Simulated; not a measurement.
**ClH3NOSTa: single points with varied inputs**

How do the results and run time of ClH3NOSTa respond when the settings are drawn wide?

Method: the settings change from run to run; program: unnamed code, Gaussian basis.

## Step 1: The molecule

The geometry comes from an earlier relaxation with PBE0-D4 in a triple-zeta def2 set; it is a stationary point, not always the lowest conformer. Ta takes a core potential in def2 sets; no spin-orbit term is included.

SMILES `[NH2][Ta]([OH])(=[S])[Cl]`, 8 atoms, charge 0, spin multiplicity 1.

Atoms are counted from 1 here; the program's logs count them from 0.

Bond lengths: N1–Ta2 1.955 Å, N1–H6 1.011 Å, N1–H7 1.009 Å, Ta2–O3 1.886 Å, Ta2–S4 2.157 Å, Ta2–Cl5 2.308 Å, O3–H8 0.958 Å. Angles: Ta2–N1–H6 123.3°, Ta2–N1–H7 125.7°, H6–N1–H7 110.8°, N1–Ta2–O3 108.8°, N1–Ta2–S4 106.1°, N1–Ta2–Cl5 110.1°, O3–Ta2–S4 111.8°, O3–Ta2–Cl5 108.8°, S4–Ta2–Cl5 111.2°, Ta2–O3–H8 132.4°.

As a file:

```mol
ClH3NOSTa
  3D, bonds by distance, orders not assigned

  8  7  0  0  0  0  0  0  0  0999 V2000
   -0.8178    1.2331   -0.0625 N   0  0
    0.4442   -0.2258    0.2566 Ta  0  0
    0.3321   -1.4512   -1.1726 O   0  0
   -0.1411   -1.1222    2.1296 S   0  0
    2.5976    0.5994    0.3617 Cl  0  0
   -0.8950    1.7178   -0.9469 H   0  0
   -1.5099    1.5671    0.5909 H   0  0
    0.0823   -2.3753   -1.2125 H   0  0
  1  2  8  0
  2  3  8  0
  2  4  8  0
  2  5  8  0
  1  6  8  0
  1  7  8  0
  3  8  8  0
M  END
```

## Step 2: wB97M-V/def2-SVP

Set apart from the defaults: the search for lower states set to light.

in.yaml reads:

```yaml
crystal:
  periodic: [false, false, false]
  atoms:
    - {symbol: N, position_ang: [-0.817838, 1.233075, -0.062547]}
    - {symbol: Ta, position_ang: [0.444220, -0.225766, 0.256569]}
    - {symbol: O, position_ang: [0.332071, -1.451162, -1.172611]}
    - {symbol: S, position_ang: [-0.141051, -1.122235, 2.129620]}
    - {symbol: Cl, position_ang: [2.597576, 0.599407, 0.361678]}
    - {symbol: H, position_ang: [-0.895008, 1.717765, -0.946855]}
    - {symbol: H, position_ang: [-1.509948, 1.567129, 0.590866]}
    - {symbol: H, position_ang: [0.082279, -2.375312, -1.212520]}
basis:
  gaussian: {orbitals: def2-SVP}
hamiltonian: {xc: {name: wB97M-V}}
scf: {lower_state_search: light}
output: {forces: true}
```

Started as:

```bash
$ dft run in.yaml --threads 4 --pin off --events-out ev --progress --plain --max-ram 10444MiB
```

Output:

```text
Functional definition: wB97M-V
  name "wB97M-V"
  cite "Mardirossian & Head-Gordon, J. Chem. Phys. 144, 214110 (2016) doi:10.1063/1.4952647"
  cite "Becke, J. Chem. Phys. 107, 8554 (1997) doi:10.1063/1.475007"
  cite "Vydrov & Van Voorhis, J. Chem. Phys. 133, 244103 (2010) doi:10.1063/1.3521275"
  # Of w^i u^j: cxij and so on, Table III.
  parameter omega = 0.3/bohr
  parameter cx = 0.15
  parameter cx01 = 1.007
  parameter cx10 = 0.259
  parameter css00 = 0.443
  parameter css04 = -1.437
  parameter css10 = -4.535
  parameter css20 = -3.390
  parameter css43 = 4.278
  parameter cos00 = 1.000
  parameter cos10 = 1.358
  parameter cos20 = 2.924
  parameter cos21 = -8.812
  parameter cos60 = -1.390
  parameter cos61 = 9.142
  parameter b = 6.0
  parameter c = 0.01
  gx(w, u) = 1 - cx + cx01*u + cx10*w
  gss(w, u) = css00 + css04*u^4 + css10*w + css20*w^2 + css43*w^4*u^3
  gos(w, u) = cos00 + cos10*w + (cos20 + cos21*u)*w^2 + (cos60 + cos61*u)*w^6
  exchange = spin_sum(e_x_unif_sr(omega)*gx(b97_w, b97_u_x)) + cx*exact_x_sr(omega) + exact_x_lr(omega)
  correlation = spin_sum(e_c_pw_mod_same_spin*gss(b97_w, b97_u_same))
      + integral(e_c_pw_mod_opposite_spin*gos(b97_w_opposite, b97_u_opposite)) + vv10(b, c)
1061 factors; integrals over basis functions are off by at most 8.1e-4 eV
272 factors; integrals over basis functions are off by at most 7.0e-6 eV
mean field evaluation 1: about -28477.7256 eV, gradient 6.5e1 eV
mean field evaluation 2: about -28465.4269 eV, gradient 1.0e2 eV
mean field evaluation 4: about -28486.7378 eV, gradient 5.0e0 eV
mean field evaluation 8: about -28486.9028 eV, gradient 2.7e-1 eV
mean field evaluation 16: about -28486.9032 eV, gradient 6.4e-4 eV
mean field -28486.90315973 eV, -1046.8743820038 hartree, gradient 5.1e-5 eV, S^2 0.000000; 0 other end points of the search recorded, 0 dependent functions left out
the calculation of the forces begins
reference -28486.90323298 eV, -1046.8743846954 hartree; 32, 32 occupied and 79, 79 virtual orbitals, 1061 factors
Total energy: -28486.90323298 eV, -1046.8743846954 hartree
Atom 0 at    -0.817838     1.233075    -0.062547 Å, force     0.240154    -0.283955     0.093105 eV/Å
Atom 1 at     0.444220    -0.225766     0.256569 Å, force    -0.121573     0.005291     0.197778 eV/Å
Atom 2 at     0.332071    -1.451162    -1.172611 Å, force     0.021654     0.117240    -0.018724 eV/Å
Atom 3 at    -0.141051    -1.122235     2.129620 Å, force     0.005521     0.018391    -0.061038 eV/Å
Atom 4 at     2.597576     0.599407     0.361678 Å, force     0.252611     0.107551     0.014717 eV/Å
Atom 5 at    -0.895008     1.717765    -0.946855 Å, force    -0.046526     0.192751    -0.311678 eV/Å
Atom 6 at    -1.509948     1.567129     0.590866 Å, force    -0.279302     0.171325     0.213444 eV/Å
Atom 7 at     0.082279    -2.375312    -1.212520 Å, force    -0.072538    -0.328594    -0.127605 eV/Å
Dipole moment:    -0.455098     0.120122    -0.589187 e Å
```

It took 3.7 s on 4 threads of Intel Xeon 6975P-C, shared host.

Largest force 0.391 eV/Å, dipole 3.62 D.

## Step 3: rPW86-PBE/def2-mTZVPP

Options: finite nuclei, D4 dispersion, the search for lower states set to light.

in.yaml, as its differences from that of step 2:

```diff
@@ -12,4 +12,4 @@
 basis:
-  gaussian: {orbitals: def2-SVP}
-hamiltonian: {xc: {name: wB97M-V}}
+  gaussian: {orbitals: def2-mTZVPP, nuclear_model: gaussian}
+hamiltonian: {xc: {name: rPW86-PBE}, dispersion: d4}
 scf: {lower_state_search: light}
```

The command is unchanged.

Output:

```text
Functional definition: rPW86-PBE
  name "rPW86-PBE"
  cite "Murray, Lee & Langreth, J. Chem. Theory Comput. 5, 2754 (2009) doi:10.1021/ct900365q"
  cite "Perdew, Burke & Ernzerhof, Phys. Rev. Lett. 77, 3865 (1996) doi:10.1103/PhysRevLett.77.3865"
  parent pbe
  exchange = rpw86_x
  correlation = pbe_c
1326 factors; their error is unknown
mean field evaluation 1: about -28516.8964 eV, gradient 1.0e2 eV
mean field evaluation 2: about -28365.1339 eV, gradient 2.6e2 eV
mean field evaluation 4: about -28526.1668 eV, gradient 5.6e1 eV
mean field evaluation 8: about -28534.1999 eV, gradient 1.6e0 eV
mean field evaluation 16: about -28534.1861 eV, gradient 1.3e-3 eV
mean field -28534.18609484 eV, -1048.6119978195 hartree, gradient 3.3e-5 eV, S^2 0.000000; 0 other end points of the search recorded, 0 dependent functions left out
the calculation of the forces begins
reference -28534.18619601 eV, -1048.6120015374 hartree; 32, 32 occupied and 121, 121 virtual orbitals, 1326 factors
Total energy: -28534.45638019 eV, -1048.6219306229 hartree
Atom 0 at    -0.817838     1.233075    -0.062547 Å, force    -0.298117     0.342696    -0.037658 eV/Å
Atom 1 at     0.444220    -0.225766     0.256569 Å, force     0.264008     0.266533    -0.012394 eV/Å
Atom 2 at     0.332071    -1.451162    -1.172611 Å, force     0.079876    -0.156367    -0.846801 eV/Å
Atom 3 at    -0.141051    -1.122235     2.129620 Å, force    -0.311040    -0.452293     0.971729 eV/Å
Atom 4 at     2.597576     0.599407     0.361678 Å, force     0.699525     0.265382     0.036276 eV/Å
Atom 5 at    -0.895008     1.717765    -0.946855 Å, force    -0.047300     0.166082    -0.268570 eV/Å
Atom 6 at    -1.509948     1.567129     0.590866 Å, force    -0.233866     0.134427     0.175249 eV/Å
Atom 7 at     0.082279    -2.375312    -1.212520 Å, force    -0.153087    -0.566460    -0.017831 eV/Å
Dipole moment:    -0.441587     0.105089    -0.542622 e Å
```

It took 2 s on 4 threads of Intel Xeon 6975P-C, shared host.

Largest force 1.116 eV/Å, dipole 3.40 D.

## Step 4: wB97M-V/def2-TZVPD

Set apart from the defaults: atoms shaken by 0.03 Å, density fitting with def2-universal-jkfit.

in.yaml reads:

```yaml
crystal:
  periodic: [false, false, false]
  atoms:
    - {symbol: N, position_ang: [-0.839995, 1.260936, -0.101132]}
    - {symbol: Ta, position_ang: [0.474449, -0.166248, 0.243249]}
    - {symbol: O, position_ang: [0.350321, -1.426478, -1.172236]}
    - {symbol: S, position_ang: [-0.123158, -1.134918, 2.113197]}
    - {symbol: Cl, position_ang: [2.559145, 0.601138, 0.380612]}
    - {symbol: H, position_ang: [-0.971414, 1.743260, -0.897671]}
    - {symbol: H, position_ang: [-1.496661, 1.564404, 0.605173]}
    - {symbol: H, position_ang: [0.136420, -2.365062, -1.214460]}
basis:
  gaussian: {orbitals: def2-TZVPD, fitting: {mean_field: def2-universal-jkfit}}
hamiltonian: {xc: {name: wB97M-V}}
```

Launched as before.

Output:

```text
Functional definition: wB97M-V
  name "wB97M-V"
  cite "Mardirossian & Head-Gordon, J. Chem. Phys. 144, 214110 (2016) doi:10.1063/1.4952647"
  cite "Becke, J. Chem. Phys. 107, 8554 (1997) doi:10.1063/1.475007"
  cite "Vydrov & Van Voorhis, J. Chem. Phys. 133, 244103 (2010) doi:10.1063/1.3521275"
  # Of w^i u^j: cxij and so on, Table III.
  parameter omega = 0.3/bohr
  parameter cx = 0.15
  parameter cx01 = 1.007
  parameter cx10 = 0.259
  parameter css00 = 0.443
  parameter css04 = -1.437
  parameter css10 = -4.535
  parameter css20 = -3.390
  parameter css43 = 4.278
  parameter cos00 = 1.000
  parameter cos10 = 1.358
  parameter cos20 = 2.924
  parameter cos21 = -8.812
  parameter cos60 = -1.390
  parameter cos61 = 9.142
  parameter b = 6.0
  parameter c = 0.01
  gx(w, u) = 1 - cx + cx01*u + cx10*w
  gss(w, u) = css00 + css04*u^4 + css10*w + css20*w^2 + css43*w^4*u^3
  gos(w, u) = cos00 + cos10*w + (cos20 + cos21*u)*w^2 + (cos60 + cos61*u)*w^6
  exchange = spin_sum(e_x_unif_sr(omega)*gx(b97_w, b97_u_x)) + cx*exact_x_sr(omega) + exact_x_lr(omega)
  correlation = spin_sum(e_c_pw_mod_same_spin*gss(b97_w, b97_u_same))
      + integral(e_c_pw_mod_opposite_spin*gos(b97_w_opposite, b97_u_opposite)) + vv10(b, c)
691 factors; integrals over basis functions are off by at most 8.8e-1 eV
691 factors; integrals over basis functions are off by at most 1.5e-4 eV
mean field evaluation 1: about -28488.8248 eV, gradient 7.5e1 eV
mean field evaluation 2: about -28472.9730 eV, gradient 1.2e2 eV
mean field evaluation 4: about -28499.3757 eV, gradient 6.6e0 eV
mean field evaluation 8: about -28499.4905 eV, gradient 2.4e-1 eV
mean field evaluation 16: about -28499.4907 eV, gradient 2.3e-4 eV
mean field -28499.49065140 eV, -1047.3369637903 hartree, gradient 6.0e-5 eV, S^2 0.000000; 0 other end points of the search recorded, 0 dependent functions left out
reference -28499.49074621 eV, -1047.3369672746 hartree; 32, 32 occupied and 207, 207 virtual orbitals, 691 factors
Total energy: -28499.49074621 eV, -1047.3369672746 hartree
```

Run time: 5 s. Hardware: 4 threads of Intel Xeon 6975P-C, shared host; peak memory 0.87 GiB.

## Step 5: BLYP/def2-TZVPP

Options: finite nuclei, a point charge of 1.00 e beside it, D3(BJ) dispersion, the search for lower states set to light.

in.yaml reads:

```yaml
crystal:
  periodic: [false, false, false]
  atoms:
    - {symbol: N, position_ang: [-0.817838, 1.233075, -0.062547]}
    - {symbol: Ta, position_ang: [0.444220, -0.225766, 0.256569]}
    - {symbol: O, position_ang: [0.332071, -1.451162, -1.172611]}
    - {symbol: S, position_ang: [-0.141051, -1.122235, 2.129620]}
    - {symbol: Cl, position_ang: [2.597576, 0.599407, 0.361678]}
    - {symbol: H, position_ang: [-0.895008, 1.717765, -0.946855]}
    - {symbol: H, position_ang: [-1.509948, 1.567129, 0.590866]}
    - {symbol: H, position_ang: [0.082279, -2.375312, -1.212520]}
basis:
  gaussian: {orbitals: def2-TZVPP, nuclear_model: gaussian, point_charges: [{charge: 1.00, position_ang: [5.305, -0.546, 0.034]}]}
hamiltonian: {xc: {name: BLYP}, dispersion: d3bj}
scf: {lower_state_search: light}
output: {forces: true}
```

The command is unchanged.

Output:

```text
Functional definition: BLYP
  name "BLYP"
  cite "Becke, Phys. Rev. A 38, 3098 (1988) doi:10.1103/PhysRevA.38.3098"
  cite "Lee, Yang & Parr, Phys. Rev. B 37, 785 (1988) doi:10.1103/PhysRevB.37.785"
  parameter beta = 0.0042
  parameter a = 0.04918
  parameter b = 0.132
  parameter c = 0.2533
  parameter d = 0.349
  exchange = b88_x(beta = beta)
  correlation = lyp_c(a = a, b = b, c = c, d = d)
1398 factors; their error is unknown
mean field evaluation 1: about -28485.4806 eV, gradient 1.0e2 eV
mean field evaluation 2: about -28317.0936 eV, gradient 2.7e2 eV
mean field evaluation 4: about -28497.1040 eV, gradient 5.4e1 eV
mean field evaluation 8: about -28504.2023 eV, gradient 1.6e0 eV
mean field evaluation 16: about -28504.1882 eV, gradient 2.4e-3 eV
mean field -28504.18821447 eV, -1047.5095960489 hartree, gradient 4.2e-5 eV, S^2 0.000000; 0 other end points of the search recorded, 0 dependent functions left out
the calculation of the forces begins
reference -28504.18857119 eV, -1047.5096091582 hartree; 32, 32 occupied and 212, 212 virtual orbitals, 1398 factors
Total energy: -28504.69771650 eV, -1047.5283199034 hartree
Atom 0 at    -0.817838     1.233075    -0.062547 Å, force     0.143693     0.012425     0.117506 eV/Å
Atom 1 at     0.444220    -0.225766     0.256569 Å, force    -1.092810    -0.131089    -0.126485 eV/Å
Atom 2 at     0.332071    -1.451162    -1.172611 Å, force     0.233425     0.072656    -0.409425 eV/Å
Atom 3 at    -0.141051    -1.122235     2.129620 Å, force    -0.092874    -0.248268     0.520724 eV/Å
Atom 4 at     2.597576     0.599407     0.361678 Å, force     1.960511     0.312467     0.015460 eV/Å
Atom 5 at    -0.895008     1.717765    -0.946855 Å, force    -0.100888     0.162753    -0.348237 eV/Å
Atom 6 at    -1.509948     1.567129     0.590866 Å, force    -0.292272     0.166596     0.227754 eV/Å
Atom 7 at     0.082279    -2.375312    -1.212520 Å, force    -0.217423    -0.571301    -0.087248 eV/Å
Dipole moment:    -1.093136     0.085205    -0.446441 e Å
```

Wall time 1.6 s (4 threads of Intel Xeon 6975P-C, shared host).

Largest force 1.985 eV/Å, dipole 5.69 D.

(Part 1 of 2 ends here.)
